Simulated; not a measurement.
# ClF₉Si₃Sn: one molecule under many settings

How do the results and run time of ClF₉Si₃Sn respond when the settings are drawn wide?

The runs use an electronic-structure code, Gaussian basis; the settings change from run to run.

## 1. The relaxed structure

The structure was relaxed beforehand with PBE0-D4 in a triple-zeta def2 set. Sn takes a core potential in def2 sets; no spin-orbit term is included.

SMILES `F[Si](F)(F)[Sn]([Cl])([Si](F)(F)F)[Si](F)(F)F`, 14 atoms, charge 0, spin multiplicity 1.

Atoms are counted from 1 here; the program's logs count them from 0.

Bond lengths: F1–Si2 1.577 Å, Si2–F3 1.574 Å, Si2–F4 1.574 Å, Si2–Sn5 2.559 Å, Sn5–Cl6 2.333 Å, Sn5–Si7 2.559 Å, Sn5–Si11 2.559 Å, Si7–F8 1.577 Å, Si7–F9 1.574 Å, Si7–F10 1.574 Å, Si11–F12 1.577 Å, Si11–F13 1.574 Å, Si11–F14 1.574 Å. Angles: F1–Si2–F3 108.1°, F1–Si2–F4 108.1°, F1–Si2–Sn5 109.8°, F3–Si2–F4 108.3°, F3–Si2–Sn5 111.2°, F4–Si2–Sn5 111.2°, Si2–Sn5–Cl6 105.4°, Si2–Sn5–Si7 113.2°, Si2–Sn5–Si11 113.2°, Cl6–Sn5–Si7 105.4°, Cl6–Sn5–Si11 105.4°, Si7–Sn5–Si11 113.2°, Sn5–Si7–F8 109.8°, Sn5–Si7–F9 111.2°, Sn5–Si7–F10 111.2°, F8–Si7–F9 108.1°, F8–Si7–F10 108.1°, F9–Si7–F10 108.3° and more.

## 2. wPBEh/def2-SVPD

Input file in.yaml:

```yaml
crystal:
  periodic: [false, false, false]
  atoms:
    - {symbol: F, position_ang: [2.824867, -0.469516, 1.226805]}
    - {symbol: Si, position_ang: [2.454830, -0.109917, -0.263813]}
    - {symbol: F, position_ang: [3.011874, -1.251037, -1.194466]}
    - {symbol: F, position_ang: [3.184777, 1.233792, -0.638103]}
    - {symbol: Sn, position_ang: [-0.083666, 0.118933, -0.496432]}
    - {symbol: Cl, position_ang: [-0.456090, 0.662166, -2.734934]}
    - {symbol: Si, position_ang: [-1.046690, 2.072280, 0.847972]}
    - {symbol: F, position_ang: [-0.834463, 1.816284, 2.389926]}
    - {symbol: F, position_ang: [-2.590702, 2.236593, 0.587924]}
    - {symbol: F, position_ang: [-0.335614, 3.426379, 0.474851]}
    - {symbol: Si, position_ang: [-1.333603, -2.081386, -0.113508]}
    - {symbol: F, position_ang: [-1.148645, -2.548311, 1.381819]}
    - {symbol: F, position_ang: [-0.784495, -3.219547, -1.052420]}
    - {symbol: F, position_ang: [-2.875180, -1.915914, -0.386720]}
basis:
  gaussian: {orbitals: def2-SVPD}
hamiltonian: {xc: {name: wPBEh}}
```

Launch:

```sh
$ dft run in.yaml --threads 11 --pin off --events-out ev --progress --plain --max-ram 120832MiB --backend cuda --devices 0, --max-vram 75GiB
```

Standard output:

```text
Functional definition: wPBEh
  name "wPBEh"
  cite "Heyd, Scuseria & Ernzerhof, J. Chem. Phys. 118, 8207 (2003) doi:10.1063/1.1564060"
  cite "Krukau, Vydrov, Izmaylov & Scuseria, J. Chem. Phys. 125, 224106 (2006) doi:10.1063/1.2404663"
  cite "Heyd & Scuseria, J. Chem. Phys. 120, 7274 (2004) doi:10.1063/1.1668634"
  cite "Ernzerhof & Perdew, J. Chem. Phys. 109, 3313 (1998) doi:10.1063/1.476928"
  cite "Perdew, Burke & Ernzerhof, Phys. Rev. Lett. 77, 3865 (1996) doi:10.1103/PhysRevLett.77.3865"
  parent pbe
  parameter a = 0.25
  parameter omega = 0.11/bohr
  exchange = wpbe_x - a*pbe_x_sr(omega) + a*exact_x_sr(omega)
  correlation = pbe_c
3101 factors; their error is unknown
248 factors; integrals over basis functions are off by at most 6.0e-7 eV
mean field evaluation 1: about -66381.6075 eV, gradient 8.9e1 eV
mean field evaluation 2: about -66357.1560 eV, gradient 1.5e2 eV
mean field evaluation 4: about -66393.6202 eV, gradient 3.3e0 eV
mean field evaluation 8: about -66393.6576 eV, gradient 5.3e-2 eV
mean field evaluation 16: about -66394.1748 eV, gradient 8.4e-5 eV
mean field -66394.17477034 eV, -2439.9409192219 hartree, gradient 8.4e-5 eV, S^2 0.000000; 0 other end points of the search recorded, 0 dependent functions left out
reference -66394.17485221 eV, -2439.9409222305 hartree; 81, 81 occupied and 257, 257 virtual orbitals, 3101 factors
Total energy: -66394.17485221 eV, -2439.9409222305 hartree
```

Run time: 1.9 s. Hardware: 1 × H100 with 11 threads of AMD EPYC 7R13, shared host.

## 3. r2SCANh/def2-TZVPD

Set apart from the defaults: a point charge of -1.00 e beside it.

in.yaml, as its differences from that of step 2:

```diff
@@ -18,3 +18,4 @@
 basis:
-  gaussian: {orbitals: def2-SVPD}
-hamiltonian: {xc: {name: wPBEh}}
+  gaussian: {orbitals: def2-TZVPD, point_charges: [{charge: -1.00, position_ang: [6.976, 0.761, 0.150]}]}
+hamiltonian: {xc: {name: r2SCANh}}
+output: {forces: true}
```

Launched as before.

Standard output:

```text
Functional definition: r2SCANh
  name "r2SCANh"
  cite "Bursch, Neugebauer, Ehlert & Grimme, J. Chem. Phys. 156, 134105 (2022) doi:10.1063/5.0086040"
  cite "Furness, Kaplan, Ning, Perdew & Sun, J. Phys. Chem. Lett. 11, 8208 (2020) doi:10.1021/acs.jpclett.0c02405"
  cite "Furness, Kaplan, Ning, Perdew & Sun, J. Phys. Chem. Lett. 11, 9248 (2020) doi:10.1021/acs.jpclett.0c03077"
  parent r2scan
  parameter a = 0.1
  parameter k0 = 0.174
  parameter k1 = 0.065
  parameter a1 = 4.9479
  exchange = (1 - a)*r2scan_x(k0 = k0, k1 = k1, a1 = a1) + a*exact_x
  correlation = r2scan_c
3287 factors; their error is unknown
mean field evaluation 1: about -66446.9485 eV, gradient 9.3e1 eV
mean field evaluation 2: about -66423.6644 eV, gradient 1.6e2 eV
mean field evaluation 4: about -66458.1688 eV, gradient 3.5e0 eV
mean field evaluation 8: about -66458.1990 eV, gradient 1.0e-1 eV
mean field evaluation 16: about -66458.2623 eV, gradient 2.2e-4 eV
mean field -66458.26232355 eV, -2442.2960933625 hartree, gradient 2.8e-5 eV, S^2 0.000000; 0 other end points of the search recorded, 0 dependent functions left out
the calculation of the forces begins
reference -66458.26236442 eV, -2442.2960948644 hartree; 81, 81 occupied and 510, 510 virtual orbitals, 3287 factors
Total energy: -66458.26236442 eV, -2442.2960948644 hartree
Atom 0 at     2.824867    -0.469516     1.226805 Å, force    -0.409018    -0.010239    -0.191191 eV/Å
Atom 1 at     2.454830    -0.109917    -0.263813 Å, force     1.525733     0.289108     0.118437 eV/Å
Atom 2 at     3.011874    -1.251037    -1.194466 Å, force    -0.385884     0.054163     0.050591 eV/Å
Atom 3 at     3.184777     1.233792    -0.638103 Å, force    -0.604516    -0.294189     0.021650 eV/Å
Atom 4 at    -0.083666     0.118933    -0.496432 Å, force     0.229058    -0.048308     0.180752 eV/Å
Atom 5 at    -0.456090     0.662166    -2.734934 Å, force    -0.107670     0.032321    -0.150849 eV/Å
Atom 6 at    -1.046690     2.072280     0.847972 Å, force     0.233730    -0.113541    -0.093214 eV/Å
Atom 7 at    -0.834463     1.816284     2.389926 Å, force    -0.081130     0.062669    -0.022143 eV/Å
Atom 8 at    -2.590702     2.236593     0.587924 Å, force    -0.095126     0.093724     0.052761 eV/Å
Atom 9 at    -0.335614     3.426379     0.474851 Å, force    -0.121872    -0.029251     0.051138 eV/Å
Atom 10 at    -1.333603    -2.081386    -0.113508 Å, force     0.215654     0.231610    -0.034314 eV/Å
Atom 11 at    -1.148645    -2.548311     1.381819 Å, force    -0.080429    -0.070154    -0.030379 eV/Å
Atom 12 at    -0.784495    -3.219547    -1.052420 Å, force    -0.097439    -0.043446     0.039223 eV/Å
Atom 13 at    -2.875180    -1.915914    -0.386720 Å, force    -0.111029    -0.118214     0.008459 eV/Å
Dipole moment:     0.454478    -0.004223     0.211577 e Å
```

It took 3 s on 1 × H100 with 11 threads of AMD EPYC 7R13, shared host; peak host memory 1.6 GiB.

Largest force 1.557 eV/Å, dipole 2.41 D.

## 4. BHLYP/ANO-RCC-VTZP

This run has charge +1, multiplicity 2.

in.yaml, as its differences from that of step 3:

```diff
@@ -18,4 +18,5 @@
 basis:
-  gaussian: {orbitals: def2-TZVPD, point_charges: [{charge: -1.00, position_ang: [6.976, 0.761, 0.150]}]}
-hamiltonian: {xc: {name: r2SCANh}}
-output: {forces: true}
+  gaussian: {orbitals: ANO-RCC-VTZP}
+total_charge: 1
+magnetization: {spin_polarized: true, initial_magnetization: 1}
+hamiltonian: {xc: {name: BHLYP}}
```

Same command.

Standard output:

```text
Functional definition: BHLYP
  name "BHLYP"
  cite "Becke, J. Chem. Phys. 98, 1372 (1993) doi:10.1063/1.464304"
  cite "Becke, Phys. Rev. A 38, 3098 (1988) doi:10.1103/PhysRevA.38.3098"
  cite "Lee, Yang & Parr, Phys. Rev. B 37, 785 (1988) doi:10.1103/PhysRevB.37.785"
  parameter a = 0.5
  exchange = (1 - a)*b88_x + a*exact_x
  correlation = lyp_c
4739 factors; their error is unknown
mean field evaluation 1: about -228782.4524 eV, gradient 7.7e1 eV
mean field evaluation 2: about -228770.3230 eV, gradient 1.0e2 eV
mean field evaluation 4: about -228799.2849 eV, gradient 3.0e0 eV
mean field evaluation 8: about -228799.3327 eV, gradient 2.1e-1 eV
mean field evaluation 16: about -228800.5724 eV, gradient 4.3e-3 eV
mean field evaluation 32: about -228800.5733 eV, gradient 1.0e-2 eV
mean field evaluation 64: about -228800.5729 eV, gradient 2.6e-2 eV
mean field evaluation 96: about -228799.5873 eV, gradient 5.6e0 eV
mean field -228800.57330621 eV, -8408.2659824045 hartree, gradient 1.4e-6 eV, S^2 0.765870; 12 other end points of the search recorded, 0 dependent functions left out
reference -228800.57362744 eV, -8408.2659942094 hartree; 95, 94 occupied and 379, 380 virtual orbitals, 4739 factors
Total energy: -228800.57362744 eV, -8408.2659942094 hartree
Relativity: scalar
```

It took 24 s on 1 × H100 with 11 threads of AMD EPYC 7R13, shared host; peak host memory 2 GiB.

⟨S²⟩ 0.766.

## 5. r2SCANh/def2-TZVPD

Options: atoms shaken by 0.08 Å, a point charge of 2.00 e beside it, D3(BJ) dispersion.

Input file in.yaml:

```yaml
crystal:
  periodic: [false, false, false]
  atoms:
    - {symbol: F, position_ang: [2.858512, -0.503095, 1.318807]}
    - {symbol: Si, position_ang: [2.425911, -0.075997, -0.154570]}
    - {symbol: F, position_ang: [2.909471, -1.068609, -1.087697]}
    - {symbol: F, position_ang: [3.327574, 1.279199, -0.525041]}
    - {symbol: Sn, position_ang: [-0.082150, 0.145963, -0.620375]}
    - {symbol: Cl, position_ang: [-0.493441, 0.646969, -2.594800]}
    - {symbol: Si, position_ang: [-1.050351, 2.088058, 0.917107]}
    - {symbol: F, position_ang: [-0.610697, 1.785988, 2.358314]}
    - {symbol: F, position_ang: [-2.524657, 2.275028, 0.618436]}
    - {symbol: F, position_ang: [-0.276866, 3.492226, 0.496914]}
    - {symbol: Si, position_ang: [-1.339172, -2.115508, -0.033338]}
    - {symbol: F, position_ang: [-0.989776, -2.458375, 1.364473]}
    - {symbol: F, position_ang: [-0.814906, -3.269788, -1.151809]}
    - {symbol: F, position_ang: [-2.850487, -1.967418, -0.394403]}
basis:
  gaussian: {orbitals: def2-TZVPD, point_charges: [{charge: 2.00, position_ang: [7.061, -0.058, 0.768]}]}
hamiltonian: {xc: {name: r2SCANh}, dispersion: d3bj}
```

Launched as before.

Standard output:

```text
Warning: the engine holds no damping parameters fitted to this dispersion correction and functional, so the run takes those fitted to r2scanh beside the three-body term, which d3bj leaves out (hamiltonian.dispersion, under Limitations)
Functional definition: r2SCANh
  name "r2SCANh"
  cite "Bursch, Neugebauer, Ehlert & Grimme, J. Chem. Phys. 156, 134105 (2022) doi:10.1063/5.0086040"
  cite "Furness, Kaplan, Ning, Perdew & Sun, J. Phys. Chem. Lett. 11, 8208 (2020) doi:10.1021/acs.jpclett.0c02405"
  cite "Furness, Kaplan, Ning, Perdew & Sun, J. Phys. Chem. Lett. 11, 9248 (2020) doi:10.1021/acs.jpclett.0c03077"
  parent r2scan
  parameter a = 0.1
  parameter k0 = 0.174
  parameter k1 = 0.065
  parameter a1 = 4.9479
  exchange = (1 - a)*r2scan_x(k0 = k0, k1 = k1, a1 = a1) + a*exact_x
  correlation = r2scan_c
3287 factors; their error is unknown
mean field evaluation 1: about -66432.7819 eV, gradient 1.0e2 eV
mean field evaluation 2: about -65960.1488 eV, gradient 4.0e2 eV
mean field evaluation 4: about -66454.8826 eV, gradient 3.1e1 eV
mean field evaluation 8: about -66447.3794 eV, gradient 2.9e1 eV
mean field evaluation 16: about -66457.0195 eV, gradient 1.0e-3 eV
mean field evaluation 32: about -66456.9902 eV, gradient 9.1e-2 eV
a density is far from that of the atoms, so the factors are made again for it
4108 factors; integrals over basis functions are off by at most 7.0e-4 eV
mean field -66457.02004613 eV, -2442.2504405092 hartree, gradient 1.4e-5 eV, S^2 0.000000; 0 other end points of the search recorded, 0 dependent functions left out
reference -66457.02008512 eV, -2442.2504419421 hartree; 81, 81 occupied and 510, 510 virtual orbitals, 4108 factors
Total energy: -66457.19166089 eV, -2442.2567472353 hartree
```

Run time: 6.5 s. Hardware: 1 × H100 with 11 threads of AMD EPYC 7R13, shared host.

## 6. r2SCANh/def2-mTZVP

Options: charge +1, multiplicity 2, atoms shaken by 0.15 Å, the search for lower states set to light.

Input file in.yaml:

```yaml
crystal:
  periodic: [false, false, false]
  atoms:
    - {symbol: F, position_ang: [2.885492, -0.416133, 1.212626]}
    - {symbol: Si, position_ang: [2.688357, -0.168858, -0.378095]}
    - {symbol: F, position_ang: [2.847832, -0.947893, -1.207818]}
    - {symbol: F, position_ang: [3.213153, 1.116317, -0.505366]}
    - {symbol: Sn, position_ang: [0.013007, 0.201846, -0.321187]}
    - {symbol: Cl, position_ang: [-0.612223, 0.586265, -2.663294]}
    - {symbol: Si, position_ang: [-0.679879, 1.903064, 0.790313]}
    - {symbol: F, position_ang: [-0.816128, 1.838071, 2.623604]}
    - {symbol: F, position_ang: [-2.447219, 2.249547, 0.354280]}
    - {symbol: F, position_ang: [-0.364566, 3.305247, 0.609739]}
    - {symbol: Si, position_ang: [-1.171179, -2.299411, -0.303081]}
    - {symbol: F, position_ang: [-0.910539, -2.749274, 1.372810]}
    - {symbol: F, position_ang: [-0.808115, -3.359933, -0.860400]}
    - {symbol: F, position_ang: [-2.962822, -1.744316, -0.361348]}
basis:
  gaussian: {orbitals: def2-mTZVP}
total_charge: 1
magnetization: {spin_polarized: true, initial_magnetization: 1}
hamiltonian: {xc: {name: r2SCANh}}
scf: {lower_state_search: light}
output: {forces: true}
```

Same command.

Standard output:

```text
Functional definition: r2SCANh
  name "r2SCANh"
  cite "Bursch, Neugebauer, Ehlert & Grimme, J. Chem. Phys. 156, 134105 (2022) doi:10.1063/5.0086040"
  cite "Furness, Kaplan, Ning, Perdew & Sun, J. Phys. Chem. Lett. 11, 8208 (2020) doi:10.1021/acs.jpclett.0c02405"
  cite "Furness, Kaplan, Ning, Perdew & Sun, J. Phys. Chem. Lett. 11, 9248 (2020) doi:10.1021/acs.jpclett.0c03077"
  parent r2scan
  parameter a = 0.1
  parameter k0 = 0.174
  parameter k1 = 0.065
  parameter a1 = 4.9479
  exchange = (1 - a)*r2scan_x(k0 = k0, k1 = k1, a1 = a1) + a*exact_x
  correlation = r2scan_c
2474 factors; integrals over basis functions are off by at most 1.0e-3 eV
mean field evaluation 1: about -66402.6283 eV, gradient 9.1e1 eV
mean field evaluation 2: about -66119.7120 eV, gradient 2.5e2 eV
mean field evaluation 4: about -66424.9769 eV, gradient 9.7e0 eV
mean field evaluation 8: about -66425.4040 eV, gradient 6.6e-1 eV
mean field evaluation 16: about -66425.4795 eV, gradient 2.0e-2 eV
mean field evaluation 32: about -66425.4795 eV, gradient 2.4e-5 eV
mean field -66425.47946206 eV, -2441.0913454235 hartree, gradient 2.4e-5 eV, S^2 0.758017; 5 other end points of the search recorded, 0 dependent functions left out
the calculation of the forces begins
reference -66425.47947864 eV, -2441.0913460328 hartree; 81, 80 occupied and 214, 215 virtual orbitals, 2474 factors
Total energy: -66425.47947864 eV, -2441.0913460328 hartree
Atom 0 at     2.885492    -0.416133     1.212626 Å, force    -0.464533    -0.694413    -1.813038 eV/Å
Atom 1 at     2.688357    -0.168858    -0.378095 Å, force   -12.722735    34.099644    49.890483 eV/Å
Atom 2 at     2.847832    -0.947893    -1.207818 Å, force     9.397648   -44.479786   -46.492058 eV/Å
Atom 3 at     3.213153     1.116317    -0.505366 Å, force     4.190208    10.816168    -1.792418 eV/Å
Atom 4 at     0.013007     0.201846    -0.321187 Å, force     1.400787    -6.604212    -5.215936 eV/Å
Atom 5 at    -0.612223     0.586265    -2.663294 Å, force     0.447536    -0.041472     1.293890 eV/Å
Atom 6 at    -0.679879     1.903064     0.790313 Å, force   -10.834294     3.004073     9.632200 eV/Å
Atom 7 at    -0.816128     1.838071     2.623604 Å, force     0.866889    -0.777836    -5.020106 eV/Å
Atom 8 at    -2.447219     2.249547     0.354280 Å, force     3.993589    -2.193388     0.647733 eV/Å
Atom 9 at    -0.364566     3.305247     0.609739 Å, force     3.291880     6.104388    -1.395823 eV/Å
Atom 10 at    -1.171179    -2.299411    -0.303081 Å, force   -13.798331    28.387832    20.476421 eV/Å
Atom 11 at    -0.910539    -2.749274     1.372810 Å, force    -0.564912     1.756638    -3.470444 eV/Å
Atom 12 at    -0.808115    -3.359933    -0.860400 Å, force     9.574837   -27.902307   -16.507733 eV/Å
Atom 13 at    -2.962822    -1.744316    -0.361348 Å, force     5.221432    -1.475330    -0.233172 eV/Å
Dipole moment:     1.690394    -0.905337    -1.189357 e Å
```

Wall time 4.3 s (1 × H100 with 11 threads of AMD EPYC 7R13, shared host).

Largest force 65.025 eV/Å, ⟨S²⟩ 0.758.

## 7. wPBEh/def2-mTZVPP

Set apart from the defaults: atoms shaken by 0.15 Å, density fitting with def2-universal-jkfit.

Input file in.yaml:

```yaml
crystal:
  periodic: [false, false, false]
  atoms:
    - {symbol: F, position_ang: [2.912724, -0.629992, 1.297313]}
    - {symbol: Si, position_ang: [2.357816, 0.026083, -0.432799]}
    - {symbol: F, position_ang: [2.724735, -1.313728, -1.039523]}
    - {symbol: F, position_ang: [3.646435, 1.326901, -0.727579]}
    - {symbol: Sn, position_ang: [0.329663, 0.205626, -0.347130]}
    - {symbol: Cl, position_ang: [-0.335469, 0.911984, -2.575153]}
    - {symbol: Si, position_ang: [-1.060042, 2.167193, 0.794205]}
    - {symbol: F, position_ang: [-0.684694, 1.701050, 2.173675]}
    - {symbol: F, position_ang: [-2.765041, 2.362403, 0.513226]}
    - {symbol: F, position_ang: [-0.303089, 3.638510, 0.484758]}
    - {symbol: Si, position_ang: [-1.285555, -2.340204, -0.302505]}
    - {symbol: F, position_ang: [-1.214281, -2.657355, 1.116000]}
    - {symbol: F, position_ang: [-1.031216, -3.271744, -1.047568]}
    - {symbol: F, position_ang: [-3.025378, -1.940222, -0.339877]}
basis:
  gaussian: {orbitals: def2-mTZVPP, fitting: {mean_field: def2-universal-jkfit}}
hamiltonian: {xc: {name: wPBEh}}
output: {forces: true}
```

Same command.

Standard output:

```text
Functional definition: wPBEh
  name "wPBEh"
  cite "Heyd, Scuseria & Ernzerhof, J. Chem. Phys. 118, 8207 (2003) doi:10.1063/1.1564060"
  cite "Krukau, Vydrov, Izmaylov & Scuseria, J. Chem. Phys. 125, 224106 (2006) doi:10.1063/1.2404663"
  cite "Heyd & Scuseria, J. Chem. Phys. 120, 7274 (2004) doi:10.1063/1.1668634"
  cite "Ernzerhof & Perdew, J. Chem. Phys. 109, 3313 (1998) doi:10.1063/1.476928"
  cite "Perdew, Burke & Ernzerhof, Phys. Rev. Lett. 77, 3865 (1996) doi:10.1103/PhysRevLett.77.3865"
  parent pbe
  parameter a = 0.25
  parameter omega = 0.11/bohr
  exchange = wpbe_x - a*pbe_x_sr(omega) + a*exact_x_sr(omega)
  correlation = pbe_c
1423 factors; integrals over basis functions are off by at most 1.6e0 eV
1423 factors; integrals over basis functions are off by at most 1.8e-7 eV
mean field evaluation 1: about -66409.2527 eV, gradient 9.9e1 eV
mean field evaluation 2: about -66356.4869 eV, gradient 2.1e2 eV
mean field evaluation 4: about -66422.7690 eV, gradient 9.4e0 eV
mean field evaluation 8: about -66422.8874 eV, gradient 1.4e-1 eV
mean field evaluation 16: about -66422.8862 eV, gradient 1.9e-4 eV
mean field -66422.88622102 eV, -2440.9960455733 hartree, gradient 5.1e-5 eV, S^2 0.000000; 0 other end points of the search recorded, 0 dependent functions left out
the calculation of the forces begins
reference -66422.88627531 eV, -2440.9960475682 hartree; 81, 81 occupied and 279, 279 virtual orbitals, 1423 factors
Total energy: -66422.88627531 eV, -2440.9960475682 hartree
Atom 0 at     2.912724    -0.629992     1.297313 Å, force    -1.711154     2.066188    -3.450580 eV/Å
Atom 1 at     2.357816     0.026083    -0.432799 Å, force    16.283325     1.989954     4.706910 eV/Å
Atom 2 at     2.724735    -1.313728    -1.039523 Å, force     0.760002    -2.143757    -2.295665 eV/Å
Atom 3 at     3.646435     1.326901    -0.727579 Å, force    -3.627228    -3.342698     0.479333 eV/Å
Atom 4 at     0.329663     0.205626    -0.347130 Å, force   -14.031183     0.810284    -0.494293 eV/Å
Atom 5 at    -0.335469     0.911984    -2.575153 Å, force     0.391058    -0.207229     0.145834 eV/Å
Atom 6 at    -1.060042     2.167193     0.794205 Å, force    -1.811569     2.666499    -4.675501 eV/Å
Atom 7 at    -0.684694     1.701050     2.173675 Å, force     0.147912    -0.454581     3.873333 eV/Å
Atom 8 at    -2.765041     2.362403     0.513226 Å, force     3.948136    -0.467278     0.769999 eV/Å
Atom 9 at    -0.303089     3.638510     0.484758 Å, force    -1.536684    -2.382438     0.560386 eV/Å
Atom 10 at    -1.285555    -2.340204    -0.302505 Å, force   -12.273701    35.297492    20.339482 eV/Å
Atom 11 at    -1.214281    -2.657355     1.116000 Å, force     0.868671    -1.632553     6.705047 eV/Å
Atom 12 at    -1.031216    -3.271744    -1.047568 Å, force     8.877154   -31.668049   -26.068187 eV/Å
Atom 13 at    -3.025378    -1.940222    -0.339877 Å, force     3.715261    -0.531834    -0.596097 eV/Å
Dipole moment:    -0.203314    -0.589114    -0.097748 e Å
```

Run time: 2.3 s. Hardware: 1 × H100 with 11 threads of AMD EPYC 7R13, shared host.

Largest force 42.547 eV/Å, dipole 3.03 D.

(Part 1 of 2 ends here.)
